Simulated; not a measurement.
**AlH7SSi2: a spread of methods and bases**

Aim: run AlH7SSi2 under a spread of inputs, and see what each costs and gives.

Program: an electronic-structure code, Gaussian basis. Level of theory: the settings change from run to run. These are calculated values, not measurements.

## (1) The molecule

The geometry comes from an earlier relaxation with PBE0-D4 in a triple-zeta def2 set; it is a stationary point, not always the lowest conformer.

SMILES `[SiH3][AlH][S][SiH3]`, 11 atoms, charge 0, spin multiplicity 1.

Atoms are counted from 1 here; the program's logs count them from 0.

Bond lengths: Si1–Al2 2.453 Å, Si1–H5 1.490 Å, Si1–H6 1.490 Å, Si1–H7 1.491 Å, Al2–S3 2.186 Å, Al2–H8 1.583 Å, S3–Si4 2.137 Å, Si4–H9 1.486 Å, Si4–H10 1.483 Å, Si4–H11 1.485 Å. Angles: Al2–Si1–H5 111.9°, Al2–Si1–H6 110.9°, Al2–Si1–H7 110.6°, H5–Si1–H6 108.0°, H5–Si1–H7 107.7°, H6–Si1–H7 107.7°, Si1–Al2–S3 121.0°, Si1–Al2–H8 124.8°, S3–Al2–H8 114.3°, Al2–S3–Si4 100.5°, S3–Si4–H9 111.1°, S3–Si4–H10 107.1°, S3–Si4–H11 111.2°, H9–Si4–H10 109.3°, H9–Si4–H11 108.8°, H10–Si4–H11 109.4°.

## (2) BLYP/ANO-RCC-VTZP

Options: high accuracy.

The input, in.yaml:

```yaml
crystal:
  periodic: [false, false, false]
  atoms:
    - {symbol: Si, position_ang: [-1.537490, 1.039786, 0.291800]}
    - {symbol: Al, position_ang: [-0.470134, -0.825428, 1.475263]}
    - {symbol: S, position_ang: [1.360285, -1.742880, 0.709973]}
    - {symbol: Si, position_ang: [1.684490, -0.561124, -1.041210]}
    - {symbol: H, position_ang: [-1.543367, 0.830212, -1.183084]}
    - {symbol: H, position_ang: [-2.948867, 1.213467, 0.737119]}
    - {symbol: H, position_ang: [-0.815366, 2.315075, 0.564225]}
    - {symbol: H, position_ang: [-1.002923, -1.462817, 2.822885]}
    - {symbol: H, position_ang: [1.417230, 0.876169, -0.772398]}
    - {symbol: H, position_ang: [3.106925, -0.732002, -1.425790]}
    - {symbol: H, position_ang: [0.814618, -1.007458, -2.158284]}
basis:
  gaussian: {orbitals: ANO-RCC-VTZP}
hamiltonian: {xc: {name: BLYP}}
accuracy: high
output: {forces: true}
```

On the command line:

```bash
> dft run in.yaml --threads 4 --pin off --events-out ev --progress --plain --max-ram 10444MiB
```

The log of the run (excerpt; [...] marks lines left out):

```text
Functional definition: BLYP
  name "BLYP"
  cite "Becke, Phys. Rev. A 38, 3098 (1988) doi:10.1103/PhysRevA.38.3098"
  cite "Lee, Yang & Parr, Phys. Rev. B 37, 785 (1988) doi:10.1103/PhysRevB.37.785"
[...]
4396 factors; integrals over basis functions are off by at most 3.8e-9 eV
[...]
mean field -33378.89710961 eV, -1226.6518437491 hartree, gradient 4.1e-8 eV, S^2 0.000000; 0 other end points of the search recorded, 0 dependent functions left out
[...]
reference -33378.89718327 eV, -1226.6518464559 hartree; 32, 32 occupied and 202, 202 virtual orbitals, 4396 factors
Total energy: -33378.89718327 eV, -1226.6518464559 hartree
Relativity: scalar
Atom 0 at    -1.537490     1.039786     0.291800 Å, force    -0.077017     0.034787     0.016339 eV/Å
Atom 1 at    -0.470134    -0.825428     1.475263 Å, force    -0.253708     0.032883     0.218921 eV/Å
Atom 2 at     1.360285    -1.742880     0.709973 Å, force     0.189883    -0.400442     0.287174 eV/Å
Atom 3 at     1.684490    -0.561124    -1.041210 Å, force     0.167317     0.211716    -0.392989 eV/Å
Atom 4 at    -1.543367     0.830212    -1.183084 Å, force    -0.023246     0.018578    -0.054151 eV/Å
Atom 5 at    -2.948867     1.213467     0.737119 Å, force    -0.071179     0.025444     0.010144 eV/Å
Atom 6 at    -0.815366     2.315075     0.564225 Å, force     0.010725     0.069472     0.001784 eV/Å
Atom 7 at    -1.002923    -1.462817     2.822885 Å, force    -0.010558    -0.013542     0.027698 eV/Å
Atom 8 at     1.417230     0.876169    -0.772398 Å, force     0.022924     0.031941    -0.023678 eV/Å
Atom 9 at     3.106925    -0.732002    -1.425790 Å, force     0.063172    -0.000543    -0.030660 eV/Å
Atom 10 at     0.814618    -1.007458    -2.158284 Å, force    -0.018313    -0.010296    -0.060581 eV/Å
Dipole moment:    -0.070600     0.105490    -0.059054 e Å
```

Run time: 2.4 min. Hardware: 4 threads of Arm Neoverse V2, shared host; peak memory 1.9 GiB.

Largest force 0.528 eV/Å, dipole 0.67 D.

## (3) SVWN5/pcseg-2

This run has a grid of angular degree 11.

in.yaml: that of step 2 with these lines changed.

```diff
@@ -15,5 +15,3 @@
 basis:
-  gaussian: {orbitals: ANO-RCC-VTZP}
-hamiltonian: {xc: {name: BLYP}}
-accuracy: high
-output: {forces: true}
+  gaussian: {orbitals: pcseg-2, final_grid: {core_spheres: 5, valence_spheres: 4, degree: 11}}
+hamiltonian: {xc: {name: SVWN5}}
```

Same command.

The log of the run:

```text
Functional definition: SVWN5
  name "SVWN5"
  cite "Dirac, Proc. Camb. Phil. Soc. 26, 376 (1930) doi:10.1017/S0305004100016108"
  cite "Slater, Phys. Rev. 81, 385 (1951) doi:10.1103/PhysRev.81.385"
  cite "Vosko, Wilk & Nusair, Can. J. Phys. 58, 1200 (1980) doi:10.1139/p80-159"
  exchange = slater_x
  correlation = vwn5_c
1390 factors; their error is unknown
mean field evaluation 1: about -33171.3854 eV, gradient 3.0e1 eV
mean field evaluation 2: about -33171.0959 eV, gradient 3.4e1 eV
mean field evaluation 4: about -33174.5981 eV, gradient 3.5e0 eV
mean field evaluation 8: about -33174.6430 eV, gradient 7.3e-2 eV
mean field evaluation 16: about -33174.5905 eV, gradient 6.2e-5 eV
mean field -33174.59051662 eV, -1219.1437149408 hartree, gradient 6.3e-5 eV, S^2 0.000000; 0 other end points of the search recorded, 0 dependent functions left out
reference -33174.59061665 eV, -1219.1437186166 hartree; 32, 32 occupied and 202, 202 virtual orbitals, 1390 factors
Total energy: -33174.59061665 eV, -1219.1437186166 hartree
```

It took 0.7 s on 4 threads of Arm Neoverse V2, shared host; peak memory 0.52 GiB.

## (4) PBE-QIDH/6-31G

Options: relativity set to scalar.

in.yaml: that of step 3 with these lines changed.

```diff
@@ -15,3 +15,3 @@
 basis:
-  gaussian: {orbitals: pcseg-2, final_grid: {core_spheres: 5, valence_spheres: 4, degree: 11}}
-hamiltonian: {xc: {name: SVWN5}}
+  gaussian: {orbitals: 6-31G}
+hamiltonian: {xc: {name: PBE-QIDH}, pseudopotentials: {relativity: scalar}}
```

The command is unchanged.

The log of the run (excerpt; [...] marks lines left out):

```text
Functional definition: PBE-QIDH
  name "PBE-QIDH"
  cite "Brémond, Sancho-García, Pérez-Jiménez & Adamo, J. Chem. Phys. 141, 031101 (2014) doi:10.1063/1.4890314"
  cite "Perdew, Burke & Ernzerhof, Phys. Rev. Lett. 77, 3865 (1996) doi:10.1103/PhysRevLett.77.3865"
[...]
788 factors; integrals over basis functions are off by at most 1.8e-4 eV
[...]
mean field -33335.80639987 eV, -1225.0682893742 hartree, gradient 3.1e-6 eV, S^2 0.000000; 0 other end points of the search recorded, 0 dependent functions left out
20 core orbitals not correlated: weight in the atoms' cores, before any rotation towards them, 1.000 or more for the frozen orbitals, at most 0.000 for the correlated occupied ones
reference -33335.80641460 eV, -1225.0682899155 hartree; 12, 12 occupied and 34, 34 virtual orbitals, 788 factors
second order -6.17207701 eV of doubles, -0.00000000 eV of singles
Total energy: -33337.86377361 eV, -1225.1438964644 hartree
Relativity: scalar
```

It took 1.1 s on 4 threads of Arm Neoverse V2, shared host; peak memory 0.52 GiB.

## (5) B97/x2c-TZVPPall

This run has multiplicity 3, atoms shaken by 0.03 Å, a grid of angular degree 23, finite nuclei.

The input, in.yaml:

```yaml
crystal:
  periodic: [false, false, false]
  atoms:
    - {symbol: Si, position_ang: [-1.592549, 1.055887, 0.285424]}
    - {symbol: Al, position_ang: [-0.495727, -0.826711, 1.454009]}
    - {symbol: S, position_ang: [1.344421, -1.743303, 0.697882]}
    - {symbol: Si, position_ang: [1.731941, -0.511242, -1.036443]}
    - {symbol: H, position_ang: [-1.526261, 0.899453, -1.236851]}
    - {symbol: H, position_ang: [-2.945583, 1.211410, 0.762493]}
    - {symbol: H, position_ang: [-0.825215, 2.325323, 0.535671]}
    - {symbol: H, position_ang: [-1.027816, -1.485927, 2.766482]}
    - {symbol: H, position_ang: [1.413490, 0.813643, -0.750972]}
    - {symbol: H, position_ang: [3.089579, -0.755759, -1.458085]}
    - {symbol: H, position_ang: [0.807195, -0.999859, -2.157982]}
basis:
  gaussian: {orbitals: x2c-TZVPPall, final_grid: {core_spheres: 8, valence_spheres: 7, degree: 23}, nuclear_model: gaussian}
magnetization: {spin_polarized: true, initial_magnetization: 2}
hamiltonian: {xc: {name: B97}}
```

The command is unchanged.

The log of the run (excerpt; [...] marks lines left out):

```text
Functional definition: B97
  name "B97"
  cite "Becke, J. Chem. Phys. 107, 8554 (1997) doi:10.1063/1.475007"
[...]
      + integral(e_c_pw_opposite_spin*poly(b97_u_opposite, cos0, cos1, cos2))
1607 factors; their error is unknown
[...]
mean field -33370.34590634 eV, -1226.3375928253 hartree, gradient 3.8e-6 eV, S^2 2.004269; 3 other end points of the search recorded, 0 dependent functions left out
reference -33370.34594435 eV, -1226.3375942219 hartree; 33, 31 occupied and 233, 235 virtual orbitals, 1607 factors
Total energy: -33370.34594435 eV, -1226.3375942219 hartree
Relativity: scalar
```

Wall time 14 s (4 threads of Arm Neoverse V2, shared host); peak memory 1.1 GiB.

⟨S²⟩ 2.004.

## (6) B97/def2-mTZVP

This run has atoms shaken by 0.15 Å, high accuracy, the search for lower states set to full.

The input, in.yaml:

```yaml
crystal:
  periodic: [false, false, false]
  atoms:
    - {symbol: Si, position_ang: [-1.266521, 0.928563, 0.245622]}
    - {symbol: Al, position_ang: [-0.405675, -0.910459, 1.735176]}
    - {symbol: S, position_ang: [1.281746, -1.791556, 0.794904]}
    - {symbol: Si, position_ang: [1.680236, -0.610243, -0.922281]}
    - {symbol: H, position_ang: [-1.598821, 0.610522, -0.938851]}
    - {symbol: H, position_ang: [-2.788373, 1.239188, 0.836160]}
    - {symbol: H, position_ang: [-0.946973, 2.395706, 0.587898]}
    - {symbol: H, position_ang: [-0.990830, -1.638850, 2.856431]}
    - {symbol: H, position_ang: [1.519647, 0.879746, -0.557134]}
    - {symbol: H, position_ang: [3.227972, -0.662205, -1.523137]}
    - {symbol: H, position_ang: [1.074939, -1.196817, -1.879800]}
basis:
  gaussian: {orbitals: def2-mTZVP}
hamiltonian: {xc: {name: B97}}
accuracy: high
scf: {lower_state_search: full}
output: {forces: true}
```

The command is unchanged.

The log of the run (excerpt; [...] marks lines left out):

```text
Functional definition: B97
  name "B97"
  cite "Becke, J. Chem. Phys. 107, 8554 (1997) doi:10.1063/1.475007"
[...]
      + integral(e_c_pw_opposite_spin*poly(b97_u_opposite, cos0, cos1, cos2))
2256 factors; integrals over basis functions are off by at most 7.3e-9 eV
[...]
mean field -33296.31069712 eV, -1223.6168490691 hartree, gradient 3.4e-8 eV, S^2 0.000000; 0 other end points of the search recorded, 0 dependent functions left out
[...]
reference -33296.31070007 eV, -1223.6168491776 hartree; 32, 32 occupied and 77, 77 virtual orbitals, 2256 factors
Total energy: -33296.31070007 eV, -1223.6168491776 hartree
Atom 0 at    -1.266521     0.928563     0.245622 Å, force    -1.262141     2.763369     8.022765 eV/Å
Atom 1 at    -0.405675    -0.910459     1.735176 Å, force    -0.095883     1.869163    -2.046417 eV/Å
Atom 2 at     1.281746    -1.791556     0.794904 Å, force     1.332099    -1.111315     0.233540 eV/Å
Atom 3 at     1.680236    -0.610243    -0.922281 Å, force     5.366049     3.321110     3.422176 eV/Å
Atom 4 at    -1.598821     0.610522    -0.938851 Å, force    -1.043180    -1.370073    -6.152123 eV/Å
Atom 5 at    -2.788373     1.239188     0.836160 Å, force     1.392072    -0.762222    -0.531020 eV/Å
Atom 6 at    -0.946973     2.395706     0.587898 Å, force     0.575192    -0.762001    -0.683239 eV/Å
Atom 7 at    -0.990830    -1.638850     2.856431 Å, force    -0.830950    -0.892739     1.725186 eV/Å
Atom 8 at     1.519647     0.879746    -0.557134 Å, force    -0.304048    -0.877214    -0.545843 eV/Å
Atom 9 at     3.227972    -0.662205    -1.523137 Å, force    -1.739580    -0.056642     1.157418 eV/Å
Atom 10 at     1.074939    -1.196817    -1.879800 Å, force    -3.389630    -2.121437    -4.602444 eV/Å
Dipole moment:     0.001740     0.063319    -0.023030 e Å
```

Wall time 16 s (4 threads of Arm Neoverse V2, shared host); peak memory 0.75 GiB.

Largest force 8.579 eV/Å, dipole 0.32 D.

[end of part 1 of 2]
